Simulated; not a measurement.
**Cl₂ on a SiC(100) slab cut from the P6_3mc phase: bond length against height over the surface**

A grid of calculations on Cl₂ on a SiC(100) slab cut from the P6_3mc phase (16 atoms of substrate and one adsorbate in a 2 × 1 cell), to see where the energy is lowest and how it rises around there.

Program: an electronic-structure code. Level of theory: DFT PBE, scalar-relativistic, plane waves, PAW. These are calculated values, not measurements.

8 further runs of the same task are left out: 8 set aside as unsound or not needed. Runs told in other sessions of the task aren't counted.

### 1 Starting point

The structure is hexagonal, space group P6_3mc (No. 186). The conventional cell has a = 3.092 Å, b = 3.092 Å, c = 5.074 Å, α = 90.00°, β = 90.00°, γ = 120.00°. Si (site symmetry 3m) is surrounded by 4 C at 1.89 to 1.91 Å. C (site symmetry 3m) is surrounded by 4 Si at 1.89 to 1.91 Å.

As a file:

```cif
data_structure
_symmetry_space_group_name_H-M 'P6_3mc'
_symmetry_Int_Tables_number 186
_cell_length_a 3.0920
_cell_length_b 3.0920
_cell_length_c 5.0738
_cell_angle_alpha 90.000
_cell_angle_beta 90.000
_cell_angle_gamma 120.000
_cell_volume 42.01
loop_
_atom_site_label
_atom_site_type_symbol
_atom_site_symmetry_multiplicity
_atom_site_Wyckoff_symbol
_atom_site_fract_x
_atom_site_fract_y
_atom_site_fract_z
_atom_site_occupancy
Si1 Si 2 b 0.33333 0.66667 0.00456 1
C1 C 2 b 0.33333 0.66667 0.38044 1
```

This cell was relaxed beforehand with the same method: volume 10.50 Å³/atom, gap on the mesh 2.31 eV.

### 2 Setting up the map

Atoms count from 1 in the order of the input.

Cl2 lies flat over one site of a rigid substrate while its bond length and height are varied.

First coordinate, distance Cl17-Cl18: 8 values from 1.900 to 3.191 Å. Second coordinate, height of the Cl2 axis above the plane of C15: 8 values from 0.80 to 3.60 Å.

Nothing else is relaxed. Points are written as (first, second).

Of the runs on the grid, 8 are shown in the steps below; the others differ only in the two coordinates.

### 3 The run at (1.900 Å, 2.60 Å)

The cell repeats along c, and a dipole correction in the vacuum removes the field between the copies.

input.yaml reads:

```yaml
crystal:
  lattice:
    - [6.1840294415, 0.0, 0.0]
    - [0.0, 5.0738209075, 0.0]
    - [0.0, 0.0, 21.4686852809]
  atoms:
    - { symbol: Si, position: [0.0, 0.9954360492, 0.1863178834] }
    - { symbol: Si, position: [0.5, 0.9954360492, 0.1863178834] }
    - { symbol: C, position: [0.0, 0.6195639508, 0.1863178834] }
    - { symbol: C, position: [0.5, 0.6195639508, 0.1863178834] }
    - { symbol: Si, position: [0.25, 0.4954360492, 0.2278941492] }
    - { symbol: Si, position: [0.75, 0.4954360492, 0.2278941492] }
    - { symbol: C, position: [0.25, 0.1195639508, 0.2278941492] }
    - { symbol: C, position: [0.75, 0.1195639508, 0.2278941492] }
    - { symbol: Si, position: [0.25, 0.9936728878, 0.3150105301] }
    - { symbol: Si, position: [0.75, 0.9936728878, 0.3150105301] }
    - { symbol: C, position: [0.25, 0.6250368238, 0.3153399377] }
    - { symbol: C, position: [0.75, 0.6250368238, 0.3153399377] }
    - { symbol: Si, position: [0.0, 0.4650509809, 0.3404703165] }
    - { symbol: Si, position: [0.5, 0.4650509809, 0.3404703165] }
    - { symbol: C, position: [0.0, 0.1238203066, 0.3478874082] }
    - { symbol: C, position: [0.5, 0.1238203066, 0.3478874082] }
    - { symbol: Cl, position: [0.5, -0.0634153127, 0.4689940324] }
    - { symbol: Cl, position: [0.5, 0.3110559259, 0.4689940324] }
basis:
  ecutwfc: 420
kpoints:
  mp_grid: { grid: [5, 5, 1] }
hamiltonian:
  xc: pbe
  pseudopotentials: { kind: paw, paw: { folder: soft_1 } }
scf:
  occupations: { method: gaussian, width: 0.05 }
output:
  forces: true
  eigenvalues: true
efield:
  axis: 3
  dipole_correction: true
  ramp_width: 0.04
```

Command:

```bash
> dft run input.yaml --threads 1 --pin off --max-ram 3072MiB --backend cpu --events-out ev --progress --plain --runs-dir out
```

Standard output, shortened:

```text
Warning: RAYON_NUM_THREADS=1 ignored (pool sized by the plan → 1); use --threads N
[...]
Pseudopotentials: kind: paw
Pseudopotential: Si, paw, valence charge 4, recommended cutoff 420 eV (normal), <dir>
Pseudopotential: C, paw, valence charge 4, recommended cutoff 420 eV (normal), <dir>
Pseudopotential: Cl, paw, valence charge 7, recommended cutoff 420 eV (normal), <dir>
Functional definition: PBE
[...]
Crystal: 18 atoms, lattice volume = 673.616 Å³
Basis set: ecut = 420 eV, 13239 PW (Γ), exchange–correlation on 90×72×288 points (8 copies of the dense FFT grid, shifted against one another)
Bands: 57, of which v1, the nominal top of the filled ones, is band 39 counted from 1 (38 counted from 0)
Symmetry: 2 space group operations
Space group: Pm (ITA 6), of the structure as read, at distance tolerance 8.8e-5 Å
k-points: 9 of 25 (time reversal used)
[...]
SCF iter   1: F=—  HF=-9264.547999 eV  |F-HF|=—  |Δ(HF+E_count)|=         —  Δρ=8.07e-2  dr2=6.80e1  ethr=3.10e-3  p=0.000 e·Å  D=3.63e-8 V/Å  ΔV_dip=-0.00 eV  dr2_dipole=2.86e-6  V_vac-E_F(+/−)=6.90/6.90 eV  ⟨swp⟩=8.7  Hψ=3067  notcnv=0  defer=35
[...]
SCF iter  14: F=-9245.193960 eV  HF=-9245.193960 eV  |F-HF|=8.30e-9  |Δ(HF+E_count)|=   9.31e-9  Δρ=1.99e-6  dr2=5.01e-8  ethr=1.28e-10  p=0.035 e·Å  D=9.31e-3 V/Å  ΔV_dip=-0.20 eV  dr2_dipole=2.62e-9  V_vac-E_F(+/−)=4.85/5.05 eV  ⟨swp⟩=9.6  Hψ=2268  notcnv=0
[...]
SCF converged after 14 iterations
Free energy (F): -9245.193960 eV
[...]
E sigma→0 (E₀):  -9245.190560 eV
Entropy (-TS):   -0.006801 eV (-0.378 meV/atom)
Fermi energy:    -0.572552 eV
Dipole field:    D = 0.009273 V/Å  (p = 0.034519 e·Å, saw-weighted, corrected)
Work function:   Φ+ = 4.8543 eV   Φ− = 5.0534 eV
Levels:          The Fermi level and band energies are counted from a zero that moves with the ramp; work functions are not
[...]
--- Forces (eV/Å), atoms counted from 1 ---
  atom   1  Si     0.00000000    -2.17250742     2.10965254
  atom   2  Si     0.00000000    -2.20914128     2.23749176
  atom   3  C      0.00000000     1.22733324     1.47583278
  atom   4  C      0.00000000     1.27213690     1.43415268
  atom   5  Si    -0.01281478     0.71688146    -2.55420759
  atom   6  Si     0.01281478     0.71688146    -2.55420759
  atom   7  C      0.00890973     0.23961162    -1.13459427
  atom   8  C     -0.00890973     0.23961162    -1.13459427
[...]
--- Band table (eV; the first three rows and the last of 9) ---
[...]
```

Wall time 26 s (1 thread of Intel Xeon Platinum 8488C (Sapphire Rapids), shared host); peak memory 0.81 GiB.

Read from this run: work function 4.85 eV (top face), 5.05 eV (bottom face); gap on the mesh 0.06 eV, too small against the smearing to count; dipole along +c 0.035 e·Å per cell.

### 4 The run at (1.900 Å, 3.60 Å)

input.yaml, as its differences from that of step 3:

```diff
@@ -22,4 +22,4 @@
     - { symbol: C, position: [0.5, 0.1238203066, 0.3478874082] }
-    - { symbol: Cl, position: [0.5, -0.0634153127, 0.4689940324] }
-    - { symbol: Cl, position: [0.5, 0.3110559259, 0.4689940324] }
+    - { symbol: Cl, position: [0.5, -0.0634153127, 0.5155735033] }
+    - { symbol: Cl, position: [0.5, 0.3110559259, 0.5155735033] }
 basis:
```

Command:

```bash
> dft run input.yaml --threads 1 --pin off --max-ram 3072MiB --backend cpu --events-out ev --progress --plain --runs-dir out
```

Standard output, shortened:

```text
[...]
SCF converged after 12 iterations
Free energy (F): -9245.794336 eV
[...]
E sigma→0 (E₀):  -9245.794327 eV
Entropy (-TS):   -0.000018 eV (-0.001 meV/atom)
Fermi energy:    -0.497146 eV
Dipole field:    D = 0.012317 V/Å  (p = 0.045853 e·Å, saw-weighted, corrected)
Work function:   Φ+ = 4.7331 eV   Φ− = 4.9975 eV
Levels:          The Fermi level and band energies are counted from a zero that moves with the ramp; work functions are not
[...]
--- Forces (eV/Å), atoms counted from 1 ---
  atom   1  Si     0.00000000    -2.25094742     2.22092234
  atom   2  Si     0.00000000    -2.25190931     2.22839443
  atom   3  C      0.00000000     1.28764358     1.41366662
  atom   4  C      0.00000000     1.29020854     1.41249876
  atom   5  Si    -0.00143333     0.73738703    -2.57015730
  atom   6  Si     0.00143333     0.73738703    -2.57015730
  atom   7  C     -0.00177371     0.23035795    -1.07398210
  atom   8  C      0.00177371     0.23035795    -1.07398210
[...]
--- Band table (eV; the first three rows and the last of 9) ---
[...]
```

Wall time 25 s (1 thread of Intel Xeon Platinum 8488C (Sapphire Rapids), shared host); peak memory 0.8 GiB.

From the log: gap on the mesh 0.25 eV (a mesh can miss band crossings, so it may be none); dipole along +c 0.046 e·Å per cell.

### 5 Point (2.000 Å, 3.00 Å)

input.yaml, as its differences from that of step 4:

```diff
@@ -22,4 +22,4 @@
     - { symbol: C, position: [0.5, 0.1238203066, 0.3478874082] }
-    - { symbol: Cl, position: [0.5, -0.0634153127, 0.5155735033] }
-    - { symbol: Cl, position: [0.5, 0.3110559259, 0.5155735033] }
+    - { symbol: Cl, position: [0.5, -0.073269819, 0.4876258208] }
+    - { symbol: Cl, position: [0.5, 0.3209104322, 0.4876258208] }
 basis:
```

Command:

```bash
> dft run input.yaml --threads 1 --pin off --max-ram 3072MiB --backend cpu --events-out ev --progress --plain --runs-dir out
```

Standard output, shortened:

```text
[...]
SCF converged after 16 iterations
Free energy (F): -9245.800089 eV
[...]
E sigma→0 (E₀):  -9245.795258 eV
Entropy (-TS):   -0.009662 eV (-0.537 meV/atom)
Fermi energy:    -0.875091 eV
Dipole field:    D = -0.021242 V/Å  (p = -0.079076 e·Å, saw-weighted, corrected)
Work function:   Φ+ = 5.5318 eV   Φ− = 5.0758 eV
Levels:          The Fermi level and band energies are counted from a zero that moves with the ramp; work functions are not
[...]
--- Forces (eV/Å), atoms counted from 1 ---
  atom   1  Si     0.00000000    -2.21285779     2.14168869
  atom   2  Si     0.00000000    -2.21863738     2.20483418
  atom   3  C      0.00000000     1.27054756     1.45260216
  atom   4  C      0.00000000     1.28547874     1.43932835
  atom   5  Si    -0.01157497     0.73852907    -2.50670479
  atom   6  Si     0.01157497     0.73852907    -2.50670479
  atom   7  C      0.00281090     0.23395750    -1.17712486
  atom   8  C     -0.00281090     0.23395750    -1.17712486
[...]
--- Band table (eV; the first three rows and the last of 9) ---
[...]
```

It took 24 s on 1 thread of Intel Xeon Platinum 8488C (Sapphire Rapids), shared host; peak memory 0.81 GiB.

From the log: work function 5.53 eV (top face), 5.08 eV (bottom face); dipole along +c -0.079 e·Å per cell.

### 6 Grid point (2.467 Å, 2.60 Å)

input.yaml, as its differences from that of step 5:

```diff
@@ -22,4 +22,4 @@
     - { symbol: C, position: [0.5, 0.1238203066, 0.3478874082] }
-    - { symbol: Cl, position: [0.5, -0.073269819, 0.4876258208] }
-    - { symbol: Cl, position: [0.5, 0.3209104322, 0.4876258208] }
+    - { symbol: Cl, position: [0.5, -0.1192903633, 0.4689940324] }
+    - { symbol: Cl, position: [0.5, 0.3669309765, 0.4689940324] }
 basis:
```

Command:

```bash
> dft run input.yaml --threads 1 --pin off --max-ram 3072MiB --backend cpu --events-out ev --progress --plain --runs-dir out
```

Standard output, shortened:

```text
Warning: RAYON_NUM_THREADS=1 ignored (pool sized by the plan → 1); use --threads N
[...]
Pseudopotentials: kind: paw
Pseudopotential: Si, paw, valence charge 4, recommended cutoff 420 eV (normal), <dir>
Pseudopotential: C, paw, valence charge 4, recommended cutoff 420 eV (normal), <dir>
Pseudopotential: Cl, paw, valence charge 7, recommended cutoff 420 eV (normal), <dir>
Functional definition: PBE
[...]
Crystal: 18 atoms, lattice volume = 673.616 Å³
Basis set: ecut = 420 eV, 13239 PW (Γ), exchange–correlation on 90×72×288 points (8 copies of the dense FFT grid, shifted against one another)
Bands: 57, of which v1, the nominal top of the filled ones, is band 39 counted from 1 (38 counted from 0)
Symmetry: 2 space group operations
Space group: Pm (ITA 6), of the structure as read, at distance tolerance 8.8e-5 Å
k-points: 9 of 25 (time reversal used)
[...]
SCF converged after 18 iterations
Free energy (F): -9246.014885 eV
[...]
E sigma→0 (E₀):  -9246.007535 eV
Entropy (-TS):   -0.014699 eV (-0.817 meV/atom)
Fermi energy:    -1.513332 eV
Dipole field:    D = -0.095929 V/Å  (p = -0.357109 e·Å, saw-weighted, corrected)
Work function:   Φ+ = 7.1120 eV   Φ− = 5.0526 eV
Levels:          The Fermi level and band energies are counted from a zero that moves with the ramp; work functions are not
[...]
--- Forces (eV/Å), atoms counted from 1 ---
  atom   1  Si     0.00000000    -2.15136884     1.82560568
  atom   2  Si     0.00000000    -2.18421639     2.03873578
  atom   3  C      0.00000000     1.18514467     1.54092272
  atom   4  C      0.00000000     1.32334360     1.49285465
  atom   5  Si    -0.12420955     0.75778150    -2.41840094
  atom   6  Si     0.12420955     0.75778150    -2.41840094
  atom   7  C      0.18060055     0.32772064    -1.10869180
  atom   8  C     -0.18060055     0.32772064    -1.10869180
[...]
--- Band table (eV; the first three rows and the last of 9) ---
[...]
```

Wall time 28 s (1 thread of Intel Xeon Platinum 8488C (Sapphire Rapids), shared host); peak memory 0.81 GiB.

From the log: work function 7.11 eV (top face), 5.05 eV (bottom face); dipole along +c -0.357 e·Å per cell.

### 7 Grid point (2.000 Å, 3.60 Å)

input.yaml, as its differences from that of step 6:

```diff
@@ -22,4 +22,4 @@
     - { symbol: C, position: [0.5, 0.1238203066, 0.3478874082] }
-    - { symbol: Cl, position: [0.5, -0.1192903633, 0.4689940324] }
-    - { symbol: Cl, position: [0.5, 0.3669309765, 0.4689940324] }
+    - { symbol: Cl, position: [0.5, -0.073269819, 0.5155735033] }
+    - { symbol: Cl, position: [0.5, 0.3209104322, 0.5155735033] }
 basis:
```

Command:

```bash
> dft run input.yaml --threads 1 --pin off --max-ram 3072MiB --backend cpu --events-out ev --progress --plain --runs-dir out
```

Standard output, shortened:

```text
[...]
SCF converged after 13 iterations
Free energy (F): -9245.921860 eV
[...]
E sigma→0 (E₀):  -9245.918567 eV
Entropy (-TS):   -0.006587 eV (-0.366 meV/atom)
Fermi energy:    -0.867358 eV
Dipole field:    D = -0.020340 V/Å  (p = -0.075718 e·Å, saw-weighted, corrected)
Work function:   Φ+ = 5.5143 eV   Φ− = 5.0776 eV
Levels:          The Fermi level and band energies are counted from a zero that moves with the ramp; work functions are not
[...]
--- Forces (eV/Å), atoms counted from 1 ---
  atom   1  Si     0.00000000    -2.24013067     2.19383988
  atom   2  Si     0.00000000    -2.23950569     2.20851849
  atom   3  C      0.00000000     1.28903938     1.42850800
  atom   4  C      0.00000000     1.29112310     1.42663153
  atom   5  Si    -0.00325168     0.74215483    -2.52921516
  atom   6  Si     0.00325168     0.74215483    -2.52921516
  atom   7  C     -0.00078772     0.22923801    -1.13187292
  atom   8  C      0.00078772     0.22923801    -1.13187292
[...]
--- Band table (eV; the first three rows and the last of 9) ---
[...]
```

It took 24 s on 1 thread of Intel Xeon Platinum 8488C (Sapphire Rapids), shared host; peak memory 0.79 GiB.

This gives work function 5.51 eV (top face), 5.08 eV (bottom face); gap on the mesh 0.06 eV, too small against the smearing to count; dipole along +c -0.076 e·Å per cell.

### 8 Grid point (2.270 Å, 2.60 Å)

input.yaml, as its differences from that of step 7:

```diff
@@ -22,4 +22,4 @@
     - { symbol: C, position: [0.5, 0.1238203066, 0.3478874082] }
-    - { symbol: Cl, position: [0.5, -0.073269819, 0.5155735033] }
-    - { symbol: Cl, position: [0.5, 0.3209104322, 0.5155735033] }
+    - { symbol: Cl, position: [0.5, -0.099876986, 0.4689940324] }
+    - { symbol: Cl, position: [0.5, 0.3475175992, 0.4689940324] }
 basis:
```

Command:

```bash
> dft run input.yaml --threads 1 --pin off --max-ram 3072MiB --backend cpu --events-out ev --progress --plain --runs-dir out
```

Standard output, shortened:

```text
[...]
SCF converged after 22 iterations
Free energy (F): -9245.800436 eV
[...]
E sigma→0 (E₀):  -9245.791781 eV
Entropy (-TS):   -0.017311 eV (-0.962 meV/atom)
Fermi energy:    -1.431188 eV
Dipole field:    D = -0.086822 V/Å  (p = -0.323208 e·Å, saw-weighted, corrected)
Work function:   Φ+ = 6.9179 eV   Φ− = 5.0540 eV
Levels:          The Fermi level and band energies are counted from a zero that moves with the ramp; work functions are not
[...]
--- Forces (eV/Å), atoms counted from 1 ---
  atom   1  Si     0.00000000    -2.15979973     1.85491257
  atom   2  Si     0.00000000    -2.17071638     2.05572394
  atom   3  C      0.00000000     1.19981612     1.53789975
  atom   4  C      0.00000000     1.31065802     1.49648774
  atom   5  Si    -0.10554372     0.75106517    -2.42561010
  atom   6  Si     0.10554372     0.75106517    -2.42561010
  atom   7  C      0.16029822     0.31676143    -1.15806847
  atom   8  C     -0.16029822     0.31676143    -1.15806847
[...]
--- Band table (eV; the first three rows and the last of 9) ---
[...]
```

Run time: 29 s. Hardware: 1 thread of Intel Xeon Platinum 8488C (Sapphire Rapids), shared host; peak memory 0.8 GiB.

This gives work function 6.92 eV (top face), 5.05 eV (bottom face); dipole along +c -0.323 e·Å per cell.

### 9 Point (2.270 Å, 3.60 Å)

input.yaml, as its differences from that of step 8:

```diff
@@ -22,4 +22,4 @@
     - { symbol: C, position: [0.5, 0.1238203066, 0.3478874082] }
-    - { symbol: Cl, position: [0.5, -0.099876986, 0.4689940324] }
-    - { symbol: Cl, position: [0.5, 0.3475175992, 0.4689940324] }
+    - { symbol: Cl, position: [0.5, -0.099876986, 0.5155735033] }
+    - { symbol: Cl, position: [0.5, 0.3475175992, 0.5155735033] }
 basis:
```

Command:

```bash
> dft run input.yaml --threads 1 --pin off --max-ram 3072MiB --backend cpu --events-out ev --progress --plain --runs-dir out
```

Standard output, shortened:

```text
Warning: RAYON_NUM_THREADS=1 ignored (pool sized by the plan → 1); use --threads N
[...]
Pseudopotentials: kind: paw
Pseudopotential: Si, paw, valence charge 4, recommended cutoff 420 eV (normal), <dir>
Pseudopotential: C, paw, valence charge 4, recommended cutoff 420 eV (normal), <dir>
Pseudopotential: Cl, paw, valence charge 7, recommended cutoff 420 eV (normal), <dir>
Functional definition: PBE
[...]
Crystal: 18 atoms, lattice volume = 673.616 Å³
Basis set: ecut = 420 eV, 13239 PW (Γ), exchange–correlation on 90×72×288 points (8 copies of the dense FFT grid, shifted against one another)
Bands: 57, of which v1, the nominal top of the filled ones, is band 39 counted from 1 (38 counted from 0)
Symmetry: 2 space group operations
Space group: Pm (ITA 6), of the structure as read, at distance tolerance 8.8e-5 Å
k-points: 9 of 25 (time reversal used)
[...]
SCF converged after 17 iterations
Free energy (F): -9245.762823 eV
[...]
E sigma→0 (E₀):  -9245.756008 eV
Entropy (-TS):   -0.013630 eV (-0.757 meV/atom)
Fermi energy:    -1.595061 eV
Dipole field:    D = -0.101058 V/Å  (p = -0.376201 e·Å, saw-weighted, corrected)
Work function:   Φ+ = 7.2534 eV   Φ− = 5.0838 eV
Levels:          The Fermi level and band energies are counted from a zero that moves with the ramp; work functions are not
[...]
--- Forces (eV/Å), atoms counted from 1 ---
  atom   1  Si     0.00000000    -2.21713659     2.12099790
  atom   2  Si     0.00000000    -2.21324489     2.15588212
  atom   3  C      0.00000000     1.29000307     1.46163986
  atom   4  C      0.00000000     1.29408580     1.45787226
  atom   5  Si    -0.01024766     0.75183012    -2.44416308
  atom   6  Si     0.01024766     0.75183012    -2.44416308
  atom   7  C      0.00631997     0.23559471    -1.24890202
  atom   8  C     -0.00631997     0.23559471    -1.24890202
[...]
--- Band table (eV; the first three rows and the last of 9) ---
[...]
```

It took 27 s on 1 thread of Intel Xeon Platinum 8488C (Sapphire Rapids), shared host; peak memory 0.81 GiB.

Read from this run: work function 7.25 eV (top face), 5.08 eV (bottom face); dipole along +c -0.376 e·Å per cell.

(Part 1 of 2 ends here.)
